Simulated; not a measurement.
## ZrTiB₄, space group P6/mmm: a charge-density difference against the sublattices, step by step

Program: an electronic-structure code, Python API.

Run as a notebook:

**Cell 1**
```python
import dft
import numpy as np
```

**Cell 2**
```python
VECTORS = np.array([
    [3.09712469, 0.0, 0.0],
    [-1.54856235, 2.68218866, 0.0],
    [0.0, 0.0, 6.79450025],
])
SITES = [
    ("Zr", (0.0, 0.0, 0.5)),
    ("Ti", (0.0, 0.0, 0.0)),
    ("B", (1 / 3, 2 / 3, 0.76642941)),
    ("B", (1 / 3, 2 / 3, 0.23357059)),
    ("B", (2 / 3, 1 / 3, 0.76642941)),
    ("B", (2 / 3, 1 / 3, 0.23357059)),
]
```

**Cell 3**
```python
def on_lattice(cell):
    crystal = dft.Crystal(lattice=dft.Lattice.of(cell))
    for symbol, position in SITES:
        crystal = crystal.atom(symbol, position)
    return crystal

# one cutoff and one grid for all runs, so that the fields can be subtracted
def solve(crystal):
    return (
        crystal.calculation()
        .functional("PBEsol")
        .occupations(dft.OccupationsMethod.GAUSSIAN, width=0.15)
        .basis(460, grid_basis="typed")
        .kpoints(9, 9, 4)
        .density()
        .run(threads=1)
    )
```

**Cell 4**
```python
whole = solve(on_lattice(VECTORS))
difference = whole.density().channels[0].density_e_per_ang3.copy()
binding = whole.report["free_energy_ev"]
for element in ["Zr", "Ti", "B"]:
    part = dft.Crystal(lattice=dft.Lattice.of(VECTORS))
    for symbol, position in SITES:
        if symbol == element:
            part = part.atom(symbol, position)
    alone = solve(part)
    difference -= alone.density().channels[0].density_e_per_ang3
    binding -= alone.report["free_energy_ev"]
    print(f"{element} sublattice: {alone.report['n_electrons']:g} electrons, {alone.report['n_iterations']} iterations")
```
Output:
```text
Zr sublattice: 12 electrons, 7 iterations
Ti sublattice: 12 electrons, 8 iterations
B sublattice: 12 electrons, 7 iterations
```

**Cell 5**
```python
voxel = abs(np.linalg.det(VECTORS)) / difference.size
print(f"energy of the crystal less its unpolarised sublattices: {binding / len(SITES):.4f} eV/atom")
print(f"net charge of the difference {difference.sum() * voxel:.5f} e, charge moved {0.5 * np.abs(difference).sum() * voxel:.3f} e")
print(f"extremes {difference.min():.4f} and {difference.max():.4f} e/A^3")
for (symbol, position) in SITES:
    index = tuple(int(round(p * n)) % n for p, n in zip(position, difference.shape))
    print(f"  change of the pseudo-density at the grid point nearest {symbol}: {difference[index]:+.4f} e/A^3")
profile = difference.mean(axis=(0, 1))
print("planar mean along the third vector:", np.round(profile[:: max(len(profile) // 12, 1)], 4))
```
Output:
```text
energy of the crystal less its unpolarised sublattices: -2.8280 eV/atom
net charge of the difference 0.00000 e, charge moved 0.957 e
extremes -0.1333 and 0.1836 e/A^3
  change of the pseudo-density at the grid point nearest Zr: -0.0907 e/A^3
  change of the pseudo-density at the grid point nearest Ti: -0.1333 e/A^3
  change of the pseudo-density at the grid point nearest B: -0.0738 e/A^3
  change of the pseudo-density at the grid point nearest B: -0.0738 e/A^3
  change of the pseudo-density at the grid point nearest B: -0.0738 e/A^3
  change of the pseudo-density at the grid point nearest B: -0.0738 e/A^3
planar mean along the third vector: [-0.0203  0.      0.0357 -0.041   0.0413 -0.0191 -0.0079 -0.0191  0.0413
 -0.041   0.0357  0.    ]
```

Caveats:
- The mesh is modest for a metal, so energies can be off by several to tens of meV an atom and pressures by half a GPa or more; differences at equal mesh fare better.
- The fields are valence quantities on the plane-wave grid; their values near the nuclei depend on the potentials.
- This cell is a computed structure, which may not be the phase found in nature.
- Charge moved counts every rearrangement, bonding and polarisation too, and is no transfer between atoms; the bare sublattices are artificial references. Values near the nuclei depend on the potentials.
- The whole script took 4.5 s on 1 thread of AMD EPYC 7B13 (Zen 3), with other jobs on the host, peak memory 0.44 GiB.

(Lines on the test bed's own set-up are left out of the output.)
